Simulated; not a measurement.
**Rb3Ba: the effect of target pressure**

Rb3Ba:

```
Ba Rb
1.0
    -3.37146    3.37146    7.37135
     3.37146   -3.37146    7.37135
     3.37146    3.37146   -7.37135
Ba Rb
1 3
Direct
  0.00000 0.00000 0.00000
  0.50000 0.50000 0.00000
  0.25000 0.75000 0.50000
  0.75000 0.25000 0.50000
```

The cell comes from a database or a generator and needn't be the stable form of this composition.

Alike in all runs:

```yaml
Program: an electronic-structure code
Task: relaxation of cell and atoms
Functional: PBEsol
Potentials_or_basis: built-in PAW
Cutoff: "420 eV (not typed: the program's choice for these potentials)"
k_mesh: 6 × 6 × 6
Occupations: fermi-dirac, width 0.05 eV
Spin: no spin polarisation
```

Each run relaxes the cell or the atoms first.

| target pressure | relaxed volume (Å³/atom) |
| --- | --- |
| 0 GPa | 77.78 |
| 2 GPa | 57.60 |
| 5 GPa | 45.31 |
| 10 GPa | 35.71 |
| 20 GPa | 25.70 |
| 30 GPa | ? |

**Question.** What does the run with target pressure 30 GPa give?

**Answer.** Relaxed volume 21.33 Å³/atom.

Worked out: A parabola through the other rows of the relaxed volume, of slope 4.85 Å³/atom per GPa there, extrapolates to 56.92 Å³/atom, against the run's 21.33.

Caveats: the plane-wave basis is chosen anew once the cell has moved, so the energies of steps on either side of that aren't comparable; the PAW data sets come from PBE, with cores solved anew for the run's functional, which leaves a small shift of forces and pressure; the volume moved by over 15 % (some runs).

Time and hardware: 6 timed runs behind this (PBEsol cell relaxation; inputs of 4 atoms) took 28 to 92 s of wall time each (median 67 s), on 2 threads of Arm Neoverse V1. Launch command: `dft run input.yaml --threads 2 --pin off --max-ram 5632MiB --backend cpu --events-out ev --progress --plain --runs-dir out`. The hosts were shared with other jobs. The program was a development build.
